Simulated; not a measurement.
# I: how the settings move a single-point run

Aim: see which settings change the result for I, by how much, and at what cost.

Computed with an electronic-structure code (reference: DFT, LDA, all-electron LAPW, scalar-relativistic, unless a step's input says otherwise).

## Step 1: The system as given

Symmetry: Cmce, No. 64, orthorhombic system. The conventional cell has a = 7.157 Å, b = 4.730 Å, c = 9.648 Å, α = 90.00°, β = 90.00°, γ = 90.00°. I (site symmetry m) is surrounded by 1 I at 2.67 Å.

As a file:

```
I
1.0
     3.57847   -2.36510    0.00000
     3.57847    2.36510    0.00000
     0.00000    0.00000    9.64782
I
4
Direct
  0.85000 0.15000 0.11700
  0.65000 0.35000 0.61700
  0.15000 0.85000 0.88300
  0.35000 0.65000 0.38300
```

## Step 2: The reference run

File input.yaml:

```yaml
crystal:
  lattice:
    - [3.5784737198, -2.3650973793, 0.0]
    - [3.5784737198, 2.3650973793, 0.0]
    - [0.0, 0.0, 9.6478216348]
  atoms:
    - { symbol: I, position: [0.85, 0.15, 0.117] }
    - { symbol: I, position: [0.65, 0.35, 0.617] }
    - { symbol: I, position: [0.15, 0.85, 0.883] }
    - { symbol: I, position: [0.35, 0.65, 0.383] }
kpoints:
  mp_grid: { grid: [6, 6, 3] }
scf:
  occupations: { method: fermi_dirac, width: 0.03 }
hamiltonian:
  xc: lda
  pseudopotentials: { kind: all_electron, lapw: { basis_error: 0.0005 } }
output:
  forces: true
  stress: true
  eigenvalues: true
```

Launch:

```console
$ dft run input.yaml --threads 1 --pin off --max-ram 4096MiB --backend cpu --events-out ev --progress --plain --runs-dir out
```

The main lines of its log:

```text
[...]
Basis set: ecut = 300.7838408154501 eV, 1927 PW (Γ), exchange–correlation at level 2
[...]
k-points: 26 of 108
[...]
SCF iter   1: F=—  HF=-773940.070533 eV  |F-HF|=—  |Δ(HF+E_count)|=         —  Δρ=1.58e-2  dr2=4.58e-1  ethr=4.64e-4  ⟨swp⟩=2.9  Hψ=10035  notcnv=0
preconditioner: auto → Resta (q_TF=auto, 2.514 Å⁻¹)  ε∞=2.9  [insulator: Δε(μ)=1.492 eV  Ē_g=11.103 eV  σ=0.030 eV  W_gap=1.00  n_scr=36 (ndim 8)  ℏωp=15.4 eV  f_vac=0.182  D(μ)=0.00/eV (n_scr^D=0)  ε∞_Penn≈2.9]
SCF iter   2: F=—  HF=-773939.865316 eV  |F-HF|=—  |Δ(HF+E_count)|=   2.05e-1  Δρ=8.11e-3  dr2=1.26e-1  ethr=4.58e-4  ⟨swp⟩=2.5  Hψ=4801  notcnv=0
[...]
SCF iter   7: F=—  HF=-773939.810983 eV  |F-HF|=—  |Δ(HF+E_count)|=   2.92e-7  Δρ=1.19e-5  dr2=3.39e-7  ethr=3.32e-9  ⟨swp⟩=2.3  Hψ=4533  notcnv=0
SCF iter   8: F=-773939.810983 eV  HF=-773939.810983 eV  |F-HF|=7.92e-9  |Δ(HF+E_count)|=   1.31e-7  Δρ=2.87e-6  dr2=1.48e-8  ethr=3.39e-10  ⟨swp⟩=2.8  Hψ=4553  notcnv=0
[...]
SCF converged after 8 iterations
Free energy (F): -773939.810983 eV
[...]
E sigma→0 (E₀):  -773939.810983 eV
Fermi energy:    7.306055 eV
[...]
  P = ⅓ Tr σ = -0.2042 GPa (-2.042 kbar)
[...]
```

It took 52 s on 1 thread of Intel Xeon at 2.70GHz, shared host; peak memory 0.57 GiB.

## Step 3: Changed: occupations.method cold, occupations.width 0.01

input.yaml, as its differences from that of step 2:

```diff
@@ -13,3 +13,3 @@
 scf:
-  occupations: { method: fermi_dirac, width: 0.03 }
+  occupations: { method: cold, width: 0.01 }
 hamiltonian:
```

Launch:

```console
$ dft run input.yaml --threads 1 --pin off --max-ram 4096MiB --backend cpu --events-out ev --progress --plain --runs-dir out
```

What it wrote:

```text
LAPW: plane waves up to 8.885 Å⁻¹, error target 5.0e-4 eV per atom; small_component_spin mean_spin; I in spheres of 1.333 Å, 25 of its electrons in bands, Dirac shells []
Engine: dft
Pseudopotentials: kind: all_electron
Pseudopotential: I, LAPW, valence charge 25, Koelling and Harmon's equation, gaussian nucleus
Functional definition: SPW92
  exchange = slater_x
  correlation = pw_c
Crystal: 4 atoms, lattice volume = 163.307 Å³
Basis set: ecut = 300.7838408154501 eV, 1927 PW (Γ), exchange–correlation at level 2
Bands: 60, of which v1, the nominal top of the filled ones, is band 50 counted from 1 (49 counted from 0)
Symmetry: 8 space group operations
Space group: Cmce (ITA 64), of the structure as read, at distance tolerance 5.5e-5 Å
k-points: 26 of 108
Non-local potential: I, projectors of the file, none
Initial density: superposition of atomic densities (chi_scale 0.1, normalization cell)
Initial wavefunctions: plane waves of lowest kinetic energy (no species holds an atomic orbital)
Functional: x = slater, c = lda
iter 1 solved again at ethr=4.64e-4 eV; its pass at ethr=1.00e-1 eV (dr2=4.64e-1 eV) is discarded
SCF iter   1: F=—  HF=-773940.070533 eV  |F-HF|=—  |Δ(HF+E_count)|=         —  Δρ=1.58e-2  dr2=4.58e-1  ethr=4.64e-4  ⟨swp⟩=2.9  Hψ=10035  notcnv=0
preconditioner: auto → Resta (q_TF=auto, 2.514 Å⁻¹)  ε∞=2.9  [insulator: Δε(μ)=1.492 eV  Ē_g=11.103 eV  σ=0.010 eV  W_gap=1.00  n_scr=36 (ndim 8)  ℏωp=15.4 eV  f_vac=0.182  D(μ)=0.00/eV (n_scr^D=0)  ε∞_Penn≈2.9]
SCF iter   2: F=—  HF=-773939.865316 eV  |F-HF|=—  |Δ(HF+E_count)|=   2.05e-1  S|Δr|=    0.00e0  Δρ=8.11e-3  dr2=1.26e-1  ethr=4.58e-4  ⟨swp⟩=2.5  Hψ=4801  notcnv=0
iter 3 solved again at ethr=4.47e-6 eV; its pass at ethr=1.26e-4 eV (dr2=4.47e-3 eV) is discarded
SCF iter   3: F=—  HF=-773939.810735 eV  |F-HF|=—  |Δ(HF+E_count)|=   5.46e-2  S|Δr|=    0.00e0  Δρ=1.36e-3  dr2=4.47e-3  ethr=4.47e-6  ⟨swp⟩=2.0  Hψ=8445  notcnv=0
SCF iter   4: F=—  HF=-773939.811238 eV  |F-HF|=—  |Δ(HF+E_count)|=         —  Δρ=5.03e-4  dr2=7.15e-4  ethr=4.47e-6  ⟨swp⟩=2.0  Hψ=4776  notcnv=0
the basis was enlarged: its passes take 702.4 KiB over the memory plan, 1 of 1 planned eigensolver slots
SCF iter   5: F=—  HF=-773939.810981 eV  |F-HF|=—  |Δ(HF+E_count)|=   2.57e-4  S|Δr|=    0.00e0  Δρ=9.89e-5  dr2=2.55e-5  ethr=7.15e-7  ⟨swp⟩=2.3  Hψ=4540  notcnv=0
SCF iter   6: F=—  HF=-773939.810983 eV  |F-HF|=—  |Δ(HF+E_count)|=   2.39e-6  S|Δr|=    0.00e0  Δρ=3.84e-5  dr2=3.32e-6  ethr=2.55e-8  ⟨swp⟩=2.2  Hψ=4529  notcnv=0
SCF iter   7: F=—  HF=-773939.810983 eV  |F-HF|=—  |Δ(HF+E_count)|=   2.83e-7  S|Δr|=    0.00e0  Δρ=1.19e-5  dr2=3.39e-7  ethr=3.32e-9  ⟨swp⟩=2.2  Hψ=4532  notcnv=0
SCF iter   8: F=-773939.810983 eV  HF=-773939.810983 eV  |F-HF|=6.64e-9  |Δ(HF+E_count)|=   1.28e-7  S|Δr|=    0.00e0  Δρ=2.87e-6  dr2=1.48e-8  ethr=3.39e-10  ⟨swp⟩=2.8  Hψ=4553  notcnv=0
SCF 1 converged in 8 iterations: F = -773939.810983 eV  dr2 = 1.48e-8
SCF converged after 8 iterations
Stability not checked: this state was not tested for a lower state beside it, because cold or Methfessel-Paxton smearing, or corrected tetrahedra, fill the levels in a way that the test cannot read (fill_not_monotonic; see scf.lower_state_search)
Free energy (F): -773939.810983 eV
Harris-Foulkes:  -773939.810983 eV  (|F-HF|=6.64e-9)
Internal energy: -773939.810983 eV  (E = F + TS)
E sigma→0 (E₀):  -773939.810983 eV
Fermi energy:    7.306847 eV
Step filling:    the computed levels leave a gap of 1.2516 eV = 125.2 smearing widths at the electron count; against every level under it full and every level over it empty, smearing changes F+E_penalty+E_count by +0.00e0 meV and its σ→0 estimate by +0.00e0 meV
--- Per-component energies (eV) ---
  E_band       = -5566.770911
  E_kinetic    = 818898.337089
  E_xc         = -19124.452255
  E_electrostatic = -1573713.695817  (all electrons and nuclei)
  E_smearing   = -0.000000  (= −TS)
  E_closure    = 0.000000  (closes the sum)
  E_atoms      = -773931.955203  (free atoms, spherical and without spin; not in F)
  Σ components = -773939.810983   (vs F -773939.810983, Δ=0.00e0)
  Basis errors (estimates in eV, not in F): energy 2.4e-4 per atom: plane waves 2.2e-4 (1.3e-4 summed), levels above the bands 0.0e0, relativity 5.6e-9, radial functions 1.5e-5, core shells 8.7e-9; eigenvalues (radial functions only) 2.5e-7; not estimated: angular momenta, meshes, grids; target (lapw.basis_error) 5.0e-4; muffin-tin radii I 1.333 Å
--- Forces (eV/Å), atoms counted from 1 ---
  atom   1  I     -0.00000000     0.41649897     0.74532035
  atom   2  I     -0.00000000    -0.41649897     0.74532035
  atom   3  I      0.00000000    -0.41649897    -0.74532035
  atom   4  I      0.00000000     0.41649897    -0.74532035
  max |Σ_I F_I| component: 2.22e-16 eV/Å
--- Stress (GPa, compression-positive) ---
       -0.580582       0.000000      -0.000000
        0.000000      -0.809091       0.000000
       -0.000000       0.000000       0.777159
  P = ⅓ Tr σ = -0.2042 GPa (-2.042 kbar)
--- Band table (eV; the first three rows and the last of 26) ---
  k-point 0: bands = ["-167.6513", "-167.6513", "-167.6510", "-167.6510", "-115.0502", "-115.0502", "-115.0455", "-115.0455", "-114.7695", "-114.7695", "-114.7692", "-114.7692", "-114.7116", "-114.7116", "-114.7113", "-114.7113", "-38.1631", "-38.1589", "-38.0462", "-38.0439", "-38.0407", "-38.0354", "-38.0118", "-38.0088", "-37.9958", "-37.9954", "-37.9617", "-37.9613", "-37.7475", "-37.7471", "-37.7463", "-37.7455", "-37.7445", "-37.7440", "-37.7421", "-37.7411", "-7.1428", "-6.6110", "-5.0813", "-3.9862", "1.9644", "3.4511", "4.8217", "4.9107", "5.4390", "5.4508", "5.5712", "6.1173", "6.6245", "6.6740", "8.0699", "8.9148", "11.6913", "11.7498", "11.9452", "13.4957", "13.8872", "14.0002", "14.6669", "15.0864"]
  k-point 1: bands = ["-167.6513", "-167.6513", "-167.6510", "-167.6510", "-115.0502", "-115.0502", "-115.0455", "-115.0455", "-114.7695", "-114.7695", "-114.7692", "-114.7692", "-114.7116", "-114.7116", "-114.7113", "-114.7113", "-38.1620", "-38.1599", "-38.0456", "-38.0445", "-38.0395", "-38.0368", "-38.0110", "-38.0095", "-37.9957", "-37.9955", "-37.9616", "-37.9614", "-37.7474", "-37.7472", "-37.7461", "-37.7457", "-37.7444", "-37.7441", "-37.7418", "-37.7413", "-7.0424", "-6.7886", "-4.7784", "-4.2450", "2.2835", "2.9831", "4.9803", "5.3017", "5.3319", "5.4701", "5.5360", "5.8895", "6.6391", "6.6636", "8.1073", "8.5254", "12.0491", "12.1930", "12.2171", "13.2393", "13.5074", "13.6979", "15.2069", "15.2103"]
  k-point 2: bands = ["-167.6513", "-167.6513", "-167.6510", "-167.6510", "-115.0502", "-115.0502", "-115.0455", "-115.0455", "-114.7695", "-114.7695", "-114.7692", "-114.7692", "-114.7116", "-114.7116", "-114.7113", "-114.7113", "-38.1627", "-38.1591", "-38.0460", "-38.0440", "-38.0404", "-38.0358", "-38.0116", "-38.0090", "-37.9958", "-37.9955", "-37.9617", "-37.9613", "-37.7475", "-37.7471", "-37.7461", "-37.7454", "-37.7444", "-37.7440", "-37.7421", "-37.7413", "-7.0483", "-6.5741", "-5.0048", "-4.0636", "1.9779", "3.1917", "4.2363", "4.3968", "5.2061", "5.3121", "5.9480", "6.3955", "6.4775", "6.4775", "8.0491", "8.7533", "12.1573", "12.3185", "12.5107", "13.3926", "13.5488", "14.0307", "14.9451", "15.2521"]
  k-point 25: bands = ["-167.6513", "-167.6513", "-167.6510", "-167.6510", "-115.0502", "-115.0502", "-115.0455", "-115.0455", "-114.7695", "-114.7695", "-114.7692", "-114.7692", "-114.7116", "-114.7116", "-114.7113", "-114.7113", "-38.1620", "-38.1599", "-38.0455", "-38.0444", "-38.0395", "-38.0368", "-38.0109", "-38.0094", "-37.9958", "-37.9955", "-37.9616", "-37.9612", "-37.7469", "-37.7467", "-37.7460", "-37.7457", "-37.7441", "-37.7440", "-37.7417", "-37.7413", "-6.6980", "-6.4893", "-4.5405", "-4.1325", "2.4483", "2.8252", "2.9960", "3.3925", "4.5014", "4.8982", "5.1196", "5.1964", "5.6514", "6.0021", "7.9256", "8.2059", "12.0706", "12.7871", "13.0751", "13.4583", "14.0391", "14.3393", "16.2953", "16.4205"]
```

It took 53 s on 1 thread of Intel Xeon at 2.70GHz, shared host; peak memory 0.58 GiB.

The changed input (smearing) leaves the energy the same to the digits printed.

## Step 4: Side by side

| run | ending | energy change | pressure (GPa) | gap (eV) | force (eV/Å) | cycles | time |
| --- | --- | --- | --- | --- | --- | --- | --- |
| reference | converged | 0 | -0.2 | 1.25 | 0.85 | 8 | 52 s |
| 1: occupations.method cold, occupations.width 0.01 | converged | 0.0 meV/atom (σ→0) | -0.2 | 1.25 | 0.85 | 8 | 53 s |

Residual by cycle in the longest SCF loop of each run; runs are numbered as in the table. The quantity is the density residual dr2, in eV.

```
cycle  reference    run 1
    1      0.458    0.458
    2      0.126    0.126
    3    0.00447  0.00447
    4     7.2e-4   7.2e-4
    5     2.5e-5   2.5e-5
    6     3.3e-6   3.3e-6
    7     3.4e-7   3.4e-7
    8     1.5e-8   1.5e-8
```

The changed input (smearing) leaves the energy the same to the digits printed. The gap of the reference lacks spin-orbit coupling, though the cell holds I.

The gaps are Kohn-Sham values of a semilocal functional, not quasiparticle or optical gaps. Such gaps usually fall short of the measured ones; spin-orbit coupling, left out here, narrows gaps with I, so the two errors partly cancel.
